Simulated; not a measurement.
# C2H7FOSi: one molecule under many settings, part 2 of 2

Gaussian basis; the settings change from run to run. The steps go on from the part before.

### 6 wB97X-V/ANO-RCC-VTZP

This run has coordinates scaled by 0.96, relativity set to none, high accuracy.

Input file in.yaml:

```yaml
crystal:
  periodic: [false, false, false]
  atoms:
    - {symbol: C, position_ang: [0.546309, 0.474265, 1.316453]}
    - {symbol: C, position_ang: [0.266887, 0.749556, -0.096694]}
    - {symbol: Si, position_ang: [-0.814802, -0.448488, -0.853425]}
    - {symbol: O, position_ang: [-0.235659, -1.907661, -0.826828]}
    - {symbol: F, position_ang: [-1.042856, -0.007497, -2.308790]}
    - {symbol: H, position_ang: [1.171383, 1.205138, 1.734391]}
    - {symbol: H, position_ang: [1.016196, -0.455123, 1.440988]}
    - {symbol: H, position_ang: [-0.335606, 0.453643, 1.884955]}
    - {symbol: H, position_ang: [1.160773, 0.789188, -0.651508]}
    - {symbol: H, position_ang: [-0.177165, 1.696949, -0.208150]}
    - {symbol: H, position_ang: [-2.082658, -0.542152, -0.222242]}
    - {symbol: H, position_ang: [0.601119, -2.060810, -1.176414]}
basis:
  gaussian: {orbitals: ANO-RCC-VTZP}
hamiltonian: {xc: {name: wB97X-V}, pseudopotentials: {relativity: none}}
accuracy: high
output: {forces: true}
```

Started as:

```bash
$ dft run in.yaml --threads 4 --pin off --events-out ev --progress --plain --max-ram 10444MiB
```

What it wrote, shortened:

```text
Functional definition: wB97X-V
  name "wB97X-V"
  cite "Mardirossian & Head-Gordon, Phys. Chem. Chem. Phys. 16, 9904 (2014) doi:10.1039/C3CP54374A"
  cite "Becke, J. Chem. Phys. 107, 8554 (1997) doi:10.1063/1.475007"
  cite "Vydrov & Van Voorhis, J. Chem. Phys. 133, 244103 (2010) doi:10.1063/1.3521275"
[...]
      + integral(e_c_pw_opposite_spin*poly(b97_u_opposite, cos0, cos1)) + vv10(b, c)
4822 factors; integrals over basis functions are off by at most 3.2e-9 eV
688 factors; integrals over basis functions are off by at most 1.7e-9 eV
[...]
mean field -14828.85795306 eV, -544.9504784140 hartree, gradient 3.4e-8 eV, S^2 0.000000; 0 other end points of the search recorded, 0 dependent functions left out
[...]
reference -14828.85795268 eV, -544.9504783999 hartree; 25, 25 occupied and 227, 227 virtual orbitals, 4822 factors
WARN: the results are in doubt because the basis set is contracted for relativity, which is off
[...]
Atom 2 at    -0.814802    -0.448488    -0.853425 Å, force    -0.851258     0.747441     1.476007 eV/Å
Atom 3 at    -0.235659    -1.907661    -0.826828 Å, force    -0.795425    -2.300987     0.840769 eV/Å
Atom 4 at    -1.042856    -0.007497    -2.308790 Å, force    -0.500094     0.923297    -3.055359 eV/Å
Atom 5 at     1.171383     1.205138     1.734391 Å, force     1.017905     1.149192     0.759460 eV/Å
Atom 6 at     1.016196    -0.455123     1.440988 Å, force     0.778756    -1.515808     0.277257 eV/Å
Atom 7 at    -0.335606     0.453643     1.884955 Å, force    -1.410472    -0.047513     0.988135 eV/Å
Atom 8 at     1.160773     0.789188    -0.651508 Å, force     1.417155     0.094206    -0.920904 eV/Å
Atom 9 at    -0.177165     1.696949    -0.208150 Å, force    -0.683786     1.523885    -0.218568 eV/Å
Atom 10 at    -2.082658    -0.542152    -0.222242 Å, force    -1.183186    -0.034663     0.629608 eV/Å
Atom 11 at     0.601119    -2.060810    -1.176414 Å, force     2.138901    -0.639071    -0.838100 eV/Å
Dipole moment:     0.392964     0.107728     0.164808 e Å
In doubt: the basis set is contracted for relativity, which is off
```

It took 5 min on 4 threads of Arm Neoverse V1, shared host; peak memory 3 GiB.

Largest force 3.231 eV/Å, dipole 2.11 D. The log holds a warning on this run.

### 7 r2SCAN0/6-31G*

This run has density fitting with cc-pVTZ-jkfit, D4 dispersion, relativity set to scalar, high accuracy.

Input file in.yaml:

```yaml
crystal:
  periodic: [false, false, false]
  atoms:
    - {symbol: C, position_ang: [0.569072, 0.494026, 1.371305]}
    - {symbol: C, position_ang: [0.278007, 0.780787, -0.100722]}
    - {symbol: Si, position_ang: [-0.848752, -0.467175, -0.888984]}
    - {symbol: O, position_ang: [-0.245478, -1.987147, -0.861279]}
    - {symbol: F, position_ang: [-1.086308, -0.007809, -2.404990]}
    - {symbol: H, position_ang: [1.220191, 1.255352, 1.806657]}
    - {symbol: H, position_ang: [1.058538, -0.474086, 1.501029]}
    - {symbol: H, position_ang: [-0.349590, 0.472545, 1.963494]}
    - {symbol: H, position_ang: [1.209139, 0.822070, -0.678654]}
    - {symbol: H, position_ang: [-0.184547, 1.767655, -0.216822]}
    - {symbol: H, position_ang: [-2.169435, -0.564742, -0.231502]}
    - {symbol: H, position_ang: [0.626166, -2.146677, -1.225431]}
basis:
  gaussian: {orbitals: "6-31G*", fitting: {mean_field: cc-pVTZ-jkfit}}
hamiltonian: {xc: {name: r2SCAN0}, dispersion: d4, pseudopotentials: {relativity: scalar}}
accuracy: high
output: {forces: true}
```

Launched as before.

What it wrote, shortened:

```text
Functional definition: r2SCAN0
  name "r2SCAN0"
  cite "Bursch, Neugebauer, Ehlert & Grimme, J. Chem. Phys. 156, 134105 (2022) doi:10.1063/5.0086040"
  cite "Furness, Kaplan, Ning, Perdew & Sun, J. Phys. Chem. Lett. 11, 8208 (2020) doi:10.1021/acs.jpclett.0c02405"
  cite "Furness, Kaplan, Ning, Perdew & Sun, J. Phys. Chem. Lett. 11, 9248 (2020) doi:10.1021/acs.jpclett.0c03077"
  parent r2scan
[...]
647 factors; integrals over basis functions are off by at most 1.1e-1 eV
[...]
mean field -14846.22003215 eV, -545.5885230522 hartree, gradient 1.9e-8 eV, S^2 0.000000; 0 other end points of the search recorded, 0 dependent functions left out
[...]
reference -14846.22003278 eV, -545.5885230754 hartree; 25, 25 occupied and 68, 68 virtual orbitals, 647 factors
Total energy: -14846.28549302 eV, -545.5909286948 hartree
Relativity: scalar
[...]
Atom 2 at    -0.848752    -0.467175    -0.888984 Å, force    -0.229739     0.063409     0.091315 eV/Å
Atom 3 at    -0.245478    -1.987147    -0.861279 Å, force     0.038555    -0.213084     0.073515 eV/Å
Atom 4 at    -1.086308    -0.007809    -2.404990 Å, force     0.015690     0.071307    -0.127278 eV/Å
Atom 5 at     1.220191     1.255352     1.806657 Å, force    -0.020870    -0.025434    -0.016332 eV/Å
Atom 6 at     1.058538    -0.474086     1.501029 Å, force    -0.021076     0.029002    -0.027328 eV/Å
Atom 7 at    -0.349590     0.472545     1.963494 Å, force     0.026942     0.005776    -0.039315 eV/Å
Atom 8 at     1.209139     0.822070    -0.678654 Å, force    -0.011765     0.024591     0.051375 eV/Å
Atom 9 at    -0.184547     1.767655    -0.216822 Å, force     0.045794    -0.024621     0.025028 eV/Å
Atom 10 at    -2.169435    -0.564742    -0.231502 Å, force     0.100645     0.013299     0.003001 eV/Å
Atom 11 at     0.626166    -2.146677    -1.225431 Å, force     0.044722     0.037979    -0.019827 eV/Å
Dipole moment:     0.419414     0.119569     0.180133 e Å
```

It took 4.9 s on 4 threads of Arm Neoverse V1, shared host.

Largest force 0.255 eV/Å, dipole 2.27 D.

### 8 BLYP/cc-pVTZ

Options: multiplicity 3, D3(BJ) dispersion, the search for lower states set to full.

in.yaml: that of step 7 with these lines changed.

```diff
@@ -16,5 +16,5 @@
 basis:
-  gaussian: {orbitals: "6-31G*", fitting: {mean_field: cc-pVTZ-jkfit}}
-hamiltonian: {xc: {name: r2SCAN0}, dispersion: d4, pseudopotentials: {relativity: scalar}}
-accuracy: high
-output: {forces: true}
+  gaussian: {orbitals: cc-pVTZ}
+magnetization: {spin_polarized: true, initial_magnetization: 2}
+hamiltonian: {xc: {name: BLYP}, dispersion: d3bj}
+scf: {lower_state_search: full}
```

Same command.

What it wrote, shortened:

```text
Functional definition: BLYP
  name "BLYP"
  cite "Becke, Phys. Rev. A 38, 3098 (1988) doi:10.1103/PhysRevA.38.3098"
  cite "Lee, Yang & Parr, Phys. Rev. B 37, 785 (1988) doi:10.1103/PhysRevB.37.785"
[...]
1336 factors; their error is unknown
[...]
mean field -14827.10076019 eV, -544.8859027670 hartree, gradient 1.7e-5 eV, S^2 2.002239; 18 other end points of the search recorded, 0 dependent functions left out
reference -14827.10117511 eV, -544.8859180152 hartree; 26, 24 occupied and 226, 228 virtual orbitals, 1336 factors
Total energy: -14827.59379788 eV, -544.9040215681 hartree
```

Wall time 43 s (4 threads of Arm Neoverse V1, shared host); peak memory 0.83 GiB.

⟨S²⟩ 2.002.

### 9 r2SCAN50/pcseg-2

Options: coordinates scaled by 0.96, D4 dispersion.

Input file in.yaml:

```yaml
crystal:
  periodic: [false, false, false]
  atoms:
    - {symbol: C, position_ang: [0.546309, 0.474265, 1.316453]}
    - {symbol: C, position_ang: [0.266887, 0.749556, -0.096694]}
    - {symbol: Si, position_ang: [-0.814802, -0.448488, -0.853425]}
    - {symbol: O, position_ang: [-0.235659, -1.907661, -0.826828]}
    - {symbol: F, position_ang: [-1.042856, -0.007497, -2.308790]}
    - {symbol: H, position_ang: [1.171383, 1.205138, 1.734391]}
    - {symbol: H, position_ang: [1.016196, -0.455123, 1.440988]}
    - {symbol: H, position_ang: [-0.335606, 0.453643, 1.884955]}
    - {symbol: H, position_ang: [1.160773, 0.789188, -0.651508]}
    - {symbol: H, position_ang: [-0.177165, 1.696949, -0.208150]}
    - {symbol: H, position_ang: [-2.082658, -0.542152, -0.222242]}
    - {symbol: H, position_ang: [0.601119, -2.060810, -1.176414]}
basis:
  gaussian: {orbitals: pcseg-2}
hamiltonian: {xc: {name: r2SCAN50}, dispersion: d4}
```

Same command.

What it wrote, shortened:

```text
Functional definition: r2SCAN50
  name "r2SCAN50"
  cite "Bursch, Neugebauer, Ehlert & Grimme, J. Chem. Phys. 156, 134105 (2022) doi:10.1063/5.0086040"
  cite "Furness, Kaplan, Ning, Perdew & Sun, J. Phys. Chem. Lett. 11, 8208 (2020) doi:10.1021/acs.jpclett.0c02405"
  cite "Furness, Kaplan, Ning, Perdew & Sun, J. Phys. Chem. Lett. 11, 9248 (2020) doi:10.1021/acs.jpclett.0c03077"
  parent r2scan
[...]
1378 factors; their error is unknown
[...]
mean field -14830.31384402 eV, -545.0039814201 hartree, gradient 5.3e-5 eV, S^2 0.000000; 0 other end points of the search recorded, 0 dependent functions left out
reference -14830.31385276 eV, -545.0039817411 hartree; 25, 25 occupied and 227, 227 virtual orbitals, 1378 factors
Total energy: -14830.38690820 eV, -545.0066664790 hartree
```

It took 5 s on 4 threads of Arm Neoverse V1, shared host.

### 10 PBE/aug-pcseg-2

Set apart from the defaults: atoms shaken by 0.15 Å, density fitting with cc-pVTZ-jkfit, D4 dispersion, relativity set to scalar, high accuracy, the search for lower states set to light.

Input file in.yaml:

```yaml
crystal:
  periodic: [false, false, false]
  atoms:
    - {symbol: C, position_ang: [0.670632, 0.547547, 1.410793]}
    - {symbol: C, position_ang: [0.125421, 0.745825, -0.136262]}
    - {symbol: Si, position_ang: [-1.252463, -0.755660, -0.814833]}
    - {symbol: O, position_ang: [-0.207205, -1.930585, -0.497048]}
    - {symbol: F, position_ang: [-1.111580, -0.106706, -2.529921]}
    - {symbol: H, position_ang: [1.370011, 0.994642, 1.584530]}
    - {symbol: H, position_ang: [1.013665, -0.528986, 1.378840]}
    - {symbol: H, position_ang: [-0.466666, 0.579198, 2.234514]}
    - {symbol: H, position_ang: [1.313709, 0.681631, -0.800585]}
    - {symbol: H, position_ang: [-0.136400, 1.566368, -0.460811]}
    - {symbol: H, position_ang: [-2.209558, -0.603111, -0.306634]}
    - {symbol: H, position_ang: [0.645343, -2.178086, -1.305525]}
basis:
  gaussian: {orbitals: aug-pcseg-2, fitting: {mean_field: cc-pVTZ-jkfit}}
hamiltonian: {xc: {name: PBE}, dispersion: d4, pseudopotentials: {relativity: scalar}}
accuracy: high
scf: {lower_state_search: light}
output: {forces: true}
```

Launched as before.

What it wrote, shortened:

```text
Functional definition: PBE
  name "PBE"
  cite "Perdew, Burke & Ernzerhof, Phys. Rev. Lett. 77, 3865 (1996) doi:10.1103/PhysRevLett.77.3865"
  parent pbe
[...]
647 factors; integrals over basis functions are off by at most 8.2e-1 eV
[...]
mean field -14834.49870664 eV, -545.1577722845 hartree, gradient 3.6e-8 eV, S^2 0.000000; 0 other end points of the search recorded, 0 dependent functions left out
[...]
reference -14834.49871520 eV, -545.1577725991 hartree; 25, 25 occupied and 370, 370 virtual orbitals, 647 factors
Total energy: -14834.74638438 eV, -545.1668742736 hartree
Relativity: scalar
Atom 0 at     0.670632     0.547547     1.410793 Å, force   -17.801523   -10.620667    -4.597418 eV/Å
Atom 1 at     0.125421     0.745825    -0.136262 Å, force     5.173425    -9.660910     2.689245 eV/Å
Atom 2 at    -1.252463    -0.755660    -0.814833 Å, force    19.704957     3.759042   -10.102919 eV/Å
Atom 3 at    -0.207205    -1.930585    -0.497048 Å, force     3.441223    -3.781259    -3.532148 eV/Å
Atom 4 at    -1.111580    -0.106706    -2.529921 Å, force    -1.089681    -1.876824     2.806468 eV/Å
Atom 5 at     1.370011     0.994642     1.584530 Å, force    13.494986     9.978066     4.156988 eV/Å
Atom 6 at     1.013665    -0.528986     1.378840 Å, force    -0.624205     0.686425     0.451754 eV/Å
Atom 7 at    -0.466666     0.579198     2.234514 Å, force     3.722897     0.184096    -1.992828 eV/Å
Atom 8 at     1.313709     0.681631    -0.800585 Å, force    -3.276838    -0.430813     1.344211 eV/Å
Atom 9 at    -0.136400     1.566368    -0.460811 Å, force    -2.935472     9.010900    -2.448891 eV/Å
Atom 10 at    -2.209558    -0.603111    -0.306634 Å, force   -15.774849     1.406214     7.654914 eV/Å
Atom 11 at     0.645343    -2.178086    -1.305525 Å, force    -4.034918     1.345731     3.570624 eV/Å
Dipole moment:    -0.081117    -0.394630     0.097413 e Å
```

Run time: 12 s. Hardware: 4 threads of Arm Neoverse V1, shared host; peak memory 0.83 GiB.

Largest force 22.461 eV/Å, dipole 1.99 D.

### 11 The runs in one table

```
               level  charge  multiplicity  geometry  functions  energy (eV)   time
       wB97X/cc-pVDZ       0             1   relaxed        109   -14831.031    6 s
       HSE06/pcseg-2       0             1   relaxed        252   -14825.308  4.7 s
     BLYP/cc-pVTZ-DK       0             1   relaxed        252   -14855.880   19 s
       wB97X/cc-pVTZ       0             1    shaken        252   -14829.343    9 s
wB97X-V/ANO-RCC-VTZP       0             1    scaled        252   -14828.858  5 min
      r2SCAN0/6-31G*       0             1   relaxed         93   -14846.285  4.9 s
        BLYP/cc-pVTZ       0             3   relaxed        252   -14827.594   43 s
    r2SCAN50/pcseg-2       0             1    scaled        252   -14830.387    5 s
     PBE/aug-pcseg-2       0             1    shaken        395   -14834.746   12 s
```

### 12 Outcome

The summary covers parts 1 to 2.

| quantity | value |
| --- | --- |
| runs | 9 |
| quickest | HSE06/pcseg-2, 4.7 s |
| slowest | wB97X-V/ANO-RCC-VTZP, 5 min |
| spread of total energies, same state and geometry | 30.6 eV |
| dipole, same state and geometry | 2.05 to 2.27 D |

What this shows: wB97X-V/ANO-RCC-VTZP took 64 times as long as HSE06/pcseg-2. The jobs differ in tasks and options as well as level. The totals spread over 31 eV; they can't be compared across methods or bases. Some of these runs are scalar-relativistic and others not, which shifts the totals of all-electron atoms past neon by eV; core potentials, where a basis has them, take the core out of the total altogether. At the PBE0-D4/def2-TZVP geometry and in the same state, runs without warnings or point charges leave forces up to 1.79 eV/Å (wB97X/cc-pVDZ), against 22.5 eV/Å where the atoms were moved. At that geometry and state the dipole changes by 10 % between the lowest and highest value.
